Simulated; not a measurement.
# WClO (doublet): PBE, r2SCAN, PBE0, B3LYP, wB97M-V, B2PLYP, RPA-PBE over vertical spin and charge gaps, def2-SVP, part 2 of 3

The steps go on from the part before.

### Step 12. PBE0, charge 1, singlet

Input file in.yaml:

```yaml
crystal:
  periodic: [false, false, false]
  atoms:
    - {symbol: W, position_ang: [0.000000, -0.132791, -0.247582]}
    - {symbol: O, position_ang: [0.000000, 0.925996, -1.552135]}
    - {symbol: Cl, position_ang: [0.000000, 0.270696, 1.984279]}
basis:
  gaussian: {orbitals: def2-SVP}
total_charge: 1
magnetization: {spin_polarized: true, initial_magnetization: 0}
hamiltonian: {xc: {name: PBE0}}
output: {orbitals: {seedname: orbitals}}
```

Started as:

```sh
$ dft run in.yaml --threads 1 --pin off --events-out ev --progress --plain --max-ram 4096MiB --backend cpu
```

What it wrote (excerpt; [...] marks lines left out):

```text
Functional definition: PBE0
  name "PBE0"
  cite "Adamo & Barone, J. Chem. Phys. 110, 6158 (1999) doi:10.1063/1.478522"
  cite "Perdew, Burke & Ernzerhof, Phys. Rev. Lett. 77, 3865 (1996) doi:10.1103/PhysRevLett.77.3865"
  parent pbe
[...]
601 factors; integrals over basis functions are off by at most 8.9e-4 eV
[...]
mean field -16374.55789322 eV, -601.7539035017 hartree, gradient 6.4e-6 eV, S^2 1.002161; 9 other end points of the search recorded, 0 dependent functions left out
reference -16374.55792924 eV, -601.7539048257 hartree; 19, 19 occupied and 45, 45 virtual orbitals, 601 factors
Total energy: -16374.55792924 eV, -601.7539048257 hartree
```

Wall time 13 s (1 thread of AMD EPYC 7R13, shared host).

From the report: ⟨S²⟩ of the determinant 1.002 (pure singlet: 0.00). The determinant is far from a pure spin state, so its energy mixes those of several spin states (harmless only where they are near-degenerate, as at dissociation).

From charge 0, doublet: +836.7 kJ/mol.

The fields below are evaluated on a grid from the run's orbitals.

Frontier orbitals at PBE0/def2-SVP (alpha spin), with the share of their density that lies nearest to each atom:

| orbital | energy (eV) | lies on |
| --- | --- | --- |
| HOMO-1 | -15.61 | Cl3 84 %; O2 12 % |
| HOMO | -13.95 | W1 80 %; Cl3 15 % |
| LUMO | -10.56 | W1 79 %; O2 13 %; Cl3 8 % |

ELF in a plane through or near 3 of the atoms.

Values, 10 rows by 14 columns:
```
0.00 0.00 0.00 0.00 0.00 0.00 0.00 0.00 0.00 0.00 0.00 0.00 0.00 0.00
0.00 0.00 0.00 0.00 0.00 0.00 0.00 0.00 0.00 0.00 0.00 0.00 0.00 0.00
0.00 0.00 0.00 0.00 0.00 0.01 0.06 0.05 0.02 0.10 0.23 0.06 0.00 0.00
0.00 0.00 0.01 0.12 0.16 0.15 0.72 0.69 0.13 0.51 0.66 0.40 0.08 0.00
0.00 0.00 0.11 0.57 0.78 0.34 0.15 0.73 0.25 0.80 0.76 0.72 0.29 0.00
0.00 0.00 0.19 0.81 0.46 0.72 0.62 0.53 0.60 0.29 0.39 0.81 0.36 0.01
0.00 0.00 0.12 0.71 0.90 0.77 0.20 0.06 0.68 0.85 0.83 0.72 0.29 0.00
0.00 0.00 0.02 0.30 0.52 0.41 0.08 0.04 0.44 0.66 0.71 0.44 0.11 0.00
0.00 0.00 0.00 0.02 0.08 0.05 0.00 0.00 0.08 0.25 0.27 0.08 0.00 0.00
0.00 0.00 0.00 0.00 0.00 0.00 0.00 0.00 0.00 0.00 0.00 0.00 0.00 0.00
```
The map spans 9.0 Å across and 6.3 Å up, centred on the molecule. Atoms in the plane (x, y in Å): W1 (-0.2, 0.5), O2 (-1.7, -0.3), Cl3 (1.9, -0.2).

On the surface of density 0.002 e/bohr³ the electrostatic potential runs from 3.50 V near O2 to 12.04 V near W1.

The spin density lies nearest to W1 90 % (both signs).

### Step 13. PBE0, charge 1, triplet

in.yaml, as its differences from that of step 12:

```diff
@@ -9,3 +9,3 @@
 total_charge: 1
-magnetization: {spin_polarized: true, initial_magnetization: 0}
+magnetization: {spin_polarized: true, initial_magnetization: 2}
 hamiltonian: {xc: {name: PBE0}}
```

Launched as before.

What it wrote (excerpt; [...] marks lines left out):

```text
Functional definition: PBE0
  name "PBE0"
  cite "Adamo & Barone, J. Chem. Phys. 110, 6158 (1999) doi:10.1063/1.478522"
  cite "Perdew, Burke & Ernzerhof, Phys. Rev. Lett. 77, 3865 (1996) doi:10.1103/PhysRevLett.77.3865"
  parent pbe
[...]
601 factors; integrals over basis functions are off by at most 8.9e-4 eV
[...]
mean field -16374.96859549 eV, -601.7689965317 hartree, gradient 2.6e-5 eV, S^2 2.039189; 3 other end points of the search recorded, 0 dependent functions left out
reference -16374.96863173 eV, -601.7689978638 hartree; 20, 18 occupied and 44, 46 virtual orbitals, 601 factors
Total energy: -16374.96863173 eV, -601.7689978638 hartree
```

Run time: 3.6 s. Hardware: 1 thread of AMD EPYC 7R13, shared host.

From the report: ⟨S²⟩ of the determinant 2.039 (pure triplet: 2.00).

From charge 0, doublet: +797.1 kJ/mol.

### Step 14. B3LYP, charge 0, doublet

in.yaml, as its differences from that of step 13:

```diff
@@ -8,5 +8,3 @@
   gaussian: {orbitals: def2-SVP}
-total_charge: 1
-magnetization: {spin_polarized: true, initial_magnetization: 2}
-hamiltonian: {xc: {name: PBE0}}
-output: {orbitals: {seedname: orbitals}}
+magnetization: {spin_polarized: true, initial_magnetization: 1}
+hamiltonian: {xc: {name: B3LYP}}
```

Launched as before.

What it wrote (excerpt; [...] marks lines left out):

```text
Functional definition: B3LYP
  name "B3LYP"
  cite "Stephens, Devlin, Chabalowski & Frisch, J. Phys. Chem. 98, 11623 (1994) doi:10.1021/j100096a001"
  cite "Becke, Phys. Rev. A 38, 3098 (1988) doi:10.1103/PhysRevA.38.3098"
  cite "Lee, Yang & Parr, Phys. Rev. B 37, 785 (1988) doi:10.1103/PhysRevB.37.785"
  cite "Vosko, Wilk & Nusair, Can. J. Phys. 58, 1200 (1980) doi:10.1139/p80-159"
[...]
601 factors; integrals over basis functions are off by at most 8.9e-4 eV
[...]
mean field -16390.87940641 eV, -602.3537080485 hartree, gradient 2.7e-6 eV, S^2 1.547670; 6 other end points of the search recorded, 0 dependent functions left out
reference -16390.87962251 eV, -602.3537159900 hartree; 20, 19 occupied and 44, 45 virtual orbitals, 601 factors
Total energy: -16390.87962251 eV, -602.3537159900 hartree
```

It took 10 s on 1 thread of AMD EPYC 7R13, shared host.

From the report: ⟨S²⟩ of the determinant 1.548 (pure doublet: 0.75). The determinant is far from a pure spin state, so its energy mixes those of several spin states (harmless only where they are near-degenerate, as at dissociation).

### Step 15. B3LYP, charge 0, quartet

in.yaml, as its differences from that of step 14:

```diff
@@ -8,3 +8,3 @@
   gaussian: {orbitals: def2-SVP}
-magnetization: {spin_polarized: true, initial_magnetization: 1}
+magnetization: {spin_polarized: true, initial_magnetization: 3}
 hamiltonian: {xc: {name: B3LYP}}
```

Same command.

What it wrote (excerpt; [...] marks lines left out):

```text
Functional definition: B3LYP
  name "B3LYP"
  cite "Stephens, Devlin, Chabalowski & Frisch, J. Phys. Chem. 98, 11623 (1994) doi:10.1021/j100096a001"
  cite "Becke, Phys. Rev. A 38, 3098 (1988) doi:10.1103/PhysRevA.38.3098"
  cite "Lee, Yang & Parr, Phys. Rev. B 37, 785 (1988) doi:10.1103/PhysRevB.37.785"
  cite "Vosko, Wilk & Nusair, Can. J. Phys. 58, 1200 (1980) doi:10.1139/p80-159"
[...]
601 factors; integrals over basis functions are off by at most 8.9e-4 eV
[...]
mean field -16391.24068481 eV, -602.3669847847 hartree, gradient 5.5e-5 eV, S^2 3.764501; 0 other end points of the search recorded, 0 dependent functions left out
reference -16391.24090070 eV, -602.3669927184 hartree; 21, 18 occupied and 43, 46 virtual orbitals, 601 factors
Total energy: -16391.24090070 eV, -602.3669927184 hartree
```

Run time: 2.8 s. Hardware: 1 thread of AMD EPYC 7R13, shared host.

From the report: ⟨S²⟩ of the determinant 3.765 (pure quartet: 3.75).

From charge 0, doublet: -34.9 kJ/mol.

### Step 16. B3LYP, charge 1, singlet

in.yaml, as its differences from that of step 15:

```diff
@@ -8,3 +8,4 @@
   gaussian: {orbitals: def2-SVP}
-magnetization: {spin_polarized: true, initial_magnetization: 3}
+total_charge: 1
+magnetization: {spin_polarized: true, initial_magnetization: 0}
 hamiltonian: {xc: {name: B3LYP}}
```

The command is unchanged.

What it wrote (excerpt; [...] marks lines left out):

```text
Functional definition: B3LYP
  name "B3LYP"
  cite "Stephens, Devlin, Chabalowski & Frisch, J. Phys. Chem. 98, 11623 (1994) doi:10.1021/j100096a001"
  cite "Becke, Phys. Rev. A 38, 3098 (1988) doi:10.1103/PhysRevA.38.3098"
  cite "Lee, Yang & Parr, Phys. Rev. B 37, 785 (1988) doi:10.1103/PhysRevB.37.785"
  cite "Vosko, Wilk & Nusair, Can. J. Phys. 58, 1200 (1980) doi:10.1139/p80-159"
[...]
601 factors; integrals over basis functions are off by at most 8.9e-4 eV
[...]
mean field -16382.21185206 eV, -602.0351813013 hartree, gradient 6.6e-6 eV, S^2 1.001139; 9 other end points of the search recorded, 0 dependent functions left out
reference -16382.21207476 eV, -602.0351894852 hartree; 19, 19 occupied and 45, 45 virtual orbitals, 601 factors
Total energy: -16382.21207476 eV, -602.0351894852 hartree
```

Run time: 13 s. Hardware: 1 thread of AMD EPYC 7R13, shared host.

From the report: ⟨S²⟩ of the determinant 1.001 (pure singlet: 0.00). The determinant is far from a pure spin state, so its energy mixes those of several spin states (harmless only where they are near-degenerate, as at dissociation).

From charge 0, doublet: +836.3 kJ/mol.

### Step 17. B3LYP, charge 1, triplet

in.yaml, as its differences from that of step 16:

```diff
@@ -9,3 +9,3 @@
 total_charge: 1
-magnetization: {spin_polarized: true, initial_magnetization: 0}
+magnetization: {spin_polarized: true, initial_magnetization: 2}
 hamiltonian: {xc: {name: B3LYP}}
```

Same command.

What it wrote (excerpt; [...] marks lines left out):

```text
Functional definition: B3LYP
  name "B3LYP"
  cite "Stephens, Devlin, Chabalowski & Frisch, J. Phys. Chem. 98, 11623 (1994) doi:10.1021/j100096a001"
  cite "Becke, Phys. Rev. A 38, 3098 (1988) doi:10.1103/PhysRevA.38.3098"
  cite "Lee, Yang & Parr, Phys. Rev. B 37, 785 (1988) doi:10.1103/PhysRevB.37.785"
  cite "Vosko, Wilk & Nusair, Can. J. Phys. 58, 1200 (1980) doi:10.1139/p80-159"
[...]
601 factors; integrals over basis functions are off by at most 8.9e-4 eV
[...]
mean field -16382.53461045 eV, -602.0470424532 hartree, gradient 9.5e-6 eV, S^2 2.023290; 3 other end points of the search recorded, 0 dependent functions left out
reference -16382.53483327 eV, -602.0470506418 hartree; 20, 18 occupied and 44, 46 virtual orbitals, 601 factors
Total energy: -16382.53483327 eV, -602.0470506418 hartree
```

It took 3.6 s on 1 thread of AMD EPYC 7R13, shared host.

From the report: ⟨S²⟩ of the determinant 2.023 (pure triplet: 2.00).

From charge 0, doublet: +805.1 kJ/mol.

### Step 18. wB97M-V, charge 0, doublet

in.yaml, as its differences from that of step 17:

```diff
@@ -8,4 +8,4 @@
   gaussian: {orbitals: def2-SVP}
-total_charge: 1
-magnetization: {spin_polarized: true, initial_magnetization: 2}
-hamiltonian: {xc: {name: B3LYP}}
+magnetization: {spin_polarized: true, initial_magnetization: 1}
+hamiltonian: {xc: {name: wB97M-V}}
+output: {forces: true, orbitals: {seedname: orbitals}}
```

The command is unchanged.

What it wrote:

```text
Functional definition: wB97M-V
  name "wB97M-V"
  cite "Mardirossian & Head-Gordon, J. Chem. Phys. 144, 214110 (2016) doi:10.1063/1.4952647"
  cite "Becke, J. Chem. Phys. 107, 8554 (1997) doi:10.1063/1.475007"
  cite "Vydrov & Van Voorhis, J. Chem. Phys. 133, 244103 (2010) doi:10.1063/1.3521275"
  # Of w^i u^j: cxij and so on, Table III.
  parameter omega = 0.3/bohr
  parameter cx = 0.15
  parameter cx01 = 1.007
  parameter cx10 = 0.259
  parameter css00 = 0.443
  parameter css04 = -1.437
  parameter css10 = -4.535
  parameter css20 = -3.390
  parameter css43 = 4.278
  parameter cos00 = 1.000
  parameter cos10 = 1.358
  parameter cos20 = 2.924
  parameter cos21 = -8.812
  parameter cos60 = -1.390
  parameter cos61 = 9.142
  parameter b = 6.0
  parameter c = 0.01
  gx(w, u) = 1 - cx + cx01*u + cx10*w
  gss(w, u) = css00 + css04*u^4 + css10*w + css20*w^2 + css43*w^4*u^3
  gos(w, u) = cos00 + cos10*w + (cos20 + cos21*u)*w^2 + (cos60 + cos61*u)*w^6
  exchange = spin_sum(e_x_unif_sr(omega)*gx(b97_w, b97_u_x)) + cx*exact_x_sr(omega) + exact_x_lr(omega)
  correlation = spin_sum(e_c_pw_mod_same_spin*gss(b97_w, b97_u_same))
      + integral(e_c_pw_mod_opposite_spin*gos(b97_w_opposite, b97_u_opposite)) + vv10(b, c)
601 factors; integrals over basis functions are off by at most 8.9e-4 eV
128 factors; integrals over basis functions are off by at most 7.5e-4 eV
mean field evaluation 1: about -16378.3108 eV, gradient 4.2e1 eV
mean field evaluation 2: about -16322.6403 eV, gradient 1.3e2 eV
mean field evaluation 4: about -16385.7248 eV, gradient 2.3e0 eV
mean field evaluation 8: about -16385.8197 eV, gradient 2.0e-1 eV
mean field evaluation 16: about -16385.8213 eV, gradient 2.1e-2 eV
mean field evaluation 32: about -16386.0728 eV, gradient 7.9e-6 eV
mean field evaluation 64: about -16386.0883 eV, gradient 6.4e-3 eV
mean field evaluation 96: about -16385.9073 eV, gradient 1.0e0 eV
mean field -16386.08833219 eV, -602.1776393184 hartree, gradient 3.7e-10 eV, S^2 1.579872; 12 other end points of the search recorded, 0 dependent functions left out
the calculation of the forces begins
reference -16386.08838184 eV, -602.1776411428 hartree; 20, 19 occupied and 44, 45 virtual orbitals, 601 factors
Total energy: -16386.08838184 eV, -602.1776411428 hartree
Atom 0 at     0.000000    -0.132791    -0.247582 Å, force     0.000000    -0.104015    -0.217557 eV/Å
Atom 1 at     0.000000     0.925996    -1.552135 Å, force     0.000000     0.063462    -0.122174 eV/Å
Atom 2 at     0.000000     0.270696     1.984279 Å, force    -0.000000     0.040554     0.339732 eV/Å
Dipole moment:     0.000000    -0.354533     0.078447 e Å
```

It took 2 min on 1 thread of AMD EPYC 7R13, shared host; peak memory 0.37 GiB.

From the report: ⟨S²⟩ of the determinant 1.580 (pure doublet: 0.75). The determinant is far from a pure spin state, so its energy mixes those of several spin states (harmless only where they are near-degenerate, as at dissociation).

### Step 19. wB97M-V, charge 0, quartet

in.yaml, as its differences from that of step 18:

```diff
@@ -8,3 +8,3 @@
   gaussian: {orbitals: def2-SVP}
-magnetization: {spin_polarized: true, initial_magnetization: 1}
+magnetization: {spin_polarized: true, initial_magnetization: 3}
 hamiltonian: {xc: {name: wB97M-V}}
```

Same command.

What it wrote:

```text
Functional definition: wB97M-V
  name "wB97M-V"
  cite "Mardirossian & Head-Gordon, J. Chem. Phys. 144, 214110 (2016) doi:10.1063/1.4952647"
  cite "Becke, J. Chem. Phys. 107, 8554 (1997) doi:10.1063/1.475007"
  cite "Vydrov & Van Voorhis, J. Chem. Phys. 133, 244103 (2010) doi:10.1063/1.3521275"
  # Of w^i u^j: cxij and so on, Table III.
  parameter omega = 0.3/bohr
  parameter cx = 0.15
  parameter cx01 = 1.007
  parameter cx10 = 0.259
  parameter css00 = 0.443
  parameter css04 = -1.437
  parameter css10 = -4.535
  parameter css20 = -3.390
  parameter css43 = 4.278
  parameter cos00 = 1.000
  parameter cos10 = 1.358
  parameter cos20 = 2.924
  parameter cos21 = -8.812
  parameter cos60 = -1.390
  parameter cos61 = 9.142
  parameter b = 6.0
  parameter c = 0.01
  gx(w, u) = 1 - cx + cx01*u + cx10*w
  gss(w, u) = css00 + css04*u^4 + css10*w + css20*w^2 + css43*w^4*u^3
  gos(w, u) = cos00 + cos10*w + (cos20 + cos21*u)*w^2 + (cos60 + cos61*u)*w^6
  exchange = spin_sum(e_x_unif_sr(omega)*gx(b97_w, b97_u_x)) + cx*exact_x_sr(omega) + exact_x_lr(omega)
  correlation = spin_sum(e_c_pw_mod_same_spin*gss(b97_w, b97_u_same))
      + integral(e_c_pw_mod_opposite_spin*gos(b97_w_opposite, b97_u_opposite)) + vv10(b, c)
601 factors; integrals over basis functions are off by at most 8.9e-4 eV
128 factors; integrals over basis functions are off by at most 7.5e-4 eV
mean field evaluation 1: about -16380.0905 eV, gradient 3.9e1 eV
mean field evaluation 2: about -16345.9353 eV, gradient 1.1e2 eV
mean field evaluation 4: about -16386.4486 eV, gradient 1.7e0 eV
mean field evaluation 8: about -16386.5512 eV, gradient 3.7e-1 eV
mean field evaluation 16: about -16386.5565 eV, gradient 2.0e-3 eV
mean field -16386.55646782 eV, -602.1948429855 hartree, gradient 6.0e-5 eV, S^2 3.767675; 0 other end points of the search recorded, 0 dependent functions left out
the calculation of the forces begins
reference -16386.55651661 eV, -602.1948447784 hartree; 21, 18 occupied and 43, 46 virtual orbitals, 601 factors
Total energy: -16386.55651661 eV, -602.1948447784 hartree
Atom 0 at     0.000000    -0.132791    -0.247582 Å, force     0.000000     0.047613    -0.339716 eV/Å
Atom 1 at     0.000000     0.925996    -1.552135 Å, force     0.000000     0.022742    -0.494030 eV/Å
Atom 2 at     0.000000     0.270696     1.984279 Å, force    -0.000000    -0.070355     0.833746 eV/Å
Dipole moment:     0.000000    -0.409651     0.070621 e Å
```

Wall time 15 s (1 thread of AMD EPYC 7R13, shared host); peak memory 0.34 GiB.

From the report: ⟨S²⟩ of the determinant 3.768 (pure quartet: 3.75).

From charge 0, doublet: -45.2 kJ/mol.

### Step 20. wB97M-V, charge 1, singlet

in.yaml, as its differences from that of step 19:

```diff
@@ -8,4 +8,5 @@
   gaussian: {orbitals: def2-SVP}
-magnetization: {spin_polarized: true, initial_magnetization: 3}
+total_charge: 1
+magnetization: {spin_polarized: true, initial_magnetization: 0}
 hamiltonian: {xc: {name: wB97M-V}}
-output: {forces: true, orbitals: {seedname: orbitals}}
+output: {orbitals: {seedname: orbitals}}
```

Launched as before.

What it wrote (excerpt; [...] marks lines left out):

```text
Functional definition: wB97M-V
  name "wB97M-V"
  cite "Mardirossian & Head-Gordon, J. Chem. Phys. 144, 214110 (2016) doi:10.1063/1.4952647"
  cite "Becke, J. Chem. Phys. 107, 8554 (1997) doi:10.1063/1.475007"
  cite "Vydrov & Van Voorhis, J. Chem. Phys. 133, 244103 (2010) doi:10.1063/1.3521275"
  # Of w^i u^j: cxij and so on, Table III.
[...]
  gx(w, u) = 1 - cx + cx01*u + cx10*w
[...]
601 factors; integrals over basis functions are off by at most 8.9e-4 eV
128 factors; integrals over basis functions are off by at most 7.5e-4 eV
[...]
mean field -16377.41359477 eV, -601.8588485982 hartree, gradient 3.6e-6 eV, S^2 1.001466; 8 other end points of the search recorded, 0 dependent functions left out
reference -16377.41364933 eV, -601.8588506034 hartree; 19, 19 occupied and 45, 45 virtual orbitals, 601 factors
Total energy: -16377.41364933 eV, -601.8588506034 hartree
```

Wall time 51 s (1 thread of AMD EPYC 7R13, shared host); peak memory 0.36 GiB.

From the report: ⟨S²⟩ of the determinant 1.001 (pure singlet: 0.00). The determinant is far from a pure spin state, so its energy mixes those of several spin states (harmless only where they are near-degenerate, as at dissociation).

From charge 0, doublet: +837.0 kJ/mol.

### Step 21. wB97M-V, charge 1, triplet

in.yaml, as its differences from that of step 20:

```diff
@@ -9,3 +9,3 @@
 total_charge: 1
-magnetization: {spin_polarized: true, initial_magnetization: 0}
+magnetization: {spin_polarized: true, initial_magnetization: 2}
 hamiltonian: {xc: {name: wB97M-V}}
```

Launched as before.

What it wrote (excerpt; [...] marks lines left out):

```text
Functional definition: wB97M-V
  name "wB97M-V"
  cite "Mardirossian & Head-Gordon, J. Chem. Phys. 144, 214110 (2016) doi:10.1063/1.4952647"
  cite "Becke, J. Chem. Phys. 107, 8554 (1997) doi:10.1063/1.475007"
  cite "Vydrov & Van Voorhis, J. Chem. Phys. 133, 244103 (2010) doi:10.1063/1.3521275"
  # Of w^i u^j: cxij and so on, Table III.
[...]
  gx(w, u) = 1 - cx + cx01*u + cx10*w
[...]
601 factors; integrals over basis functions are off by at most 8.9e-4 eV
128 factors; integrals over basis functions are off by at most 7.5e-4 eV
[...]
mean field -16377.81705962 eV, -601.8736756580 hartree, gradient 3.3e-5 eV, S^2 2.024326; 3 other end points of the search recorded, 0 dependent functions left out
reference -16377.81711396 eV, -601.8736776548 hartree; 20, 18 occupied and 44, 46 virtual orbitals, 601 factors
Total energy: -16377.81711396 eV, -601.8736776548 hartree
```

Run time: 17 s. Hardware: 1 thread of AMD EPYC 7R13, shared host; peak memory 0.34 GiB.

From the report: ⟨S²⟩ of the determinant 2.024 (pure triplet: 2.00).

From charge 0, doublet: +798.1 kJ/mol.

### Step 22. B2PLYP, charge 0, doublet

Input file in.yaml:

```yaml
crystal:
  periodic: [false, false, false]
  atoms:
    - {symbol: W, position_ang: [0.000000, -0.132791, -0.247582]}
    - {symbol: O, position_ang: [0.000000, 0.925996, -1.552135]}
    - {symbol: Cl, position_ang: [0.000000, 0.270696, 1.984279]}
basis:
  gaussian: {orbitals: def2-SVP}
magnetization: {spin_polarized: true, initial_magnetization: 1}
hamiltonian: {xc: {name: B2PLYP}}
correlation: {electrons: outside_noble_gas}
```

Same command.

What it wrote (excerpt; [...] marks lines left out):

```text
Functional definition: B2PLYP
  name "B2PLYP"
  cite "Grimme, J. Chem. Phys. 124, 034108 (2006) doi:10.1063/1.2148954"
  cite "Becke, Phys. Rev. A 38, 3098 (1988) doi:10.1103/PhysRevA.38.3098"
  cite "Lee, Yang & Parr, Phys. Rev. B 37, 785 (1988) doi:10.1103/PhysRevB.37.785"
[...]
601 factors; integrals over basis functions are off by at most 8.9e-4 eV
[...]
mean field -16374.22497113 eV, -601.7416688409 hartree, gradient 2.5e-6 eV, S^2 1.647443; 5 other end points of the search recorded, 0 dependent functions left out
10 core orbitals not correlated: weight in the atoms' cores, before any rotation towards them, 0.984 or more for the frozen orbitals, at most 0.012 for the correlated occupied ones
reference -16374.22510683 eV, -601.7416738276 hartree; 10, 9 occupied and 44, 45 virtual orbitals, 601 factors
second order -16.86050754 eV of doubles, -0.00000000 eV of singles
Total energy: -16378.77744387 eV, -601.9089691280 hartree
```

Run time: 14 s. Hardware: 1 thread of AMD EPYC 7R13, shared host.

From the report: ⟨S²⟩ of the determinant 1.647 (pure doublet: 0.75). The determinant is far from a pure spin state, so its energy mixes those of several spin states (harmless only where they are near-degenerate, as at dissociation).

### Step 23. B2PLYP, charge 0, quartet

in.yaml, as its differences from that of step 22:

```diff
@@ -8,3 +8,3 @@
   gaussian: {orbitals: def2-SVP}
-magnetization: {spin_polarized: true, initial_magnetization: 1}
+magnetization: {spin_polarized: true, initial_magnetization: 3}
 hamiltonian: {xc: {name: B2PLYP}}
```

Same command.

What it wrote (excerpt; [...] marks lines left out):

```text
Functional definition: B2PLYP
  name "B2PLYP"
  cite "Grimme, J. Chem. Phys. 124, 034108 (2006) doi:10.1063/1.2148954"
  cite "Becke, Phys. Rev. A 38, 3098 (1988) doi:10.1103/PhysRevA.38.3098"
  cite "Lee, Yang & Parr, Phys. Rev. B 37, 785 (1988) doi:10.1103/PhysRevB.37.785"
[...]
601 factors; integrals over basis functions are off by at most 8.9e-4 eV
[...]
mean field -16374.78522764 eV, -601.7622578878 hartree, gradient 4.8e-6 eV, S^2 3.780902; 2 other end points of the search recorded, 0 dependent functions left out
10 core orbitals not correlated: weight in the atoms' cores, before any rotation towards them, 0.982 or more for the frozen orbitals, at most 0.014 for the correlated occupied ones
reference -16374.78536335 eV, -601.7622628750 hartree; 11, 8 occupied and 43, 46 virtual orbitals, 601 factors
second order -16.33405236 eV of doubles, -0.00000000 eV of singles
Total energy: -16379.19555749 eV, -601.9243345202 hartree
```

Run time: 5.5 s. Hardware: 1 thread of AMD EPYC 7R13, shared host.

From the report: ⟨S²⟩ of the determinant 3.781 (pure quartet: 3.75).

From charge 0, doublet: -40.3 kJ/mol.

[end of part 2 of 3]
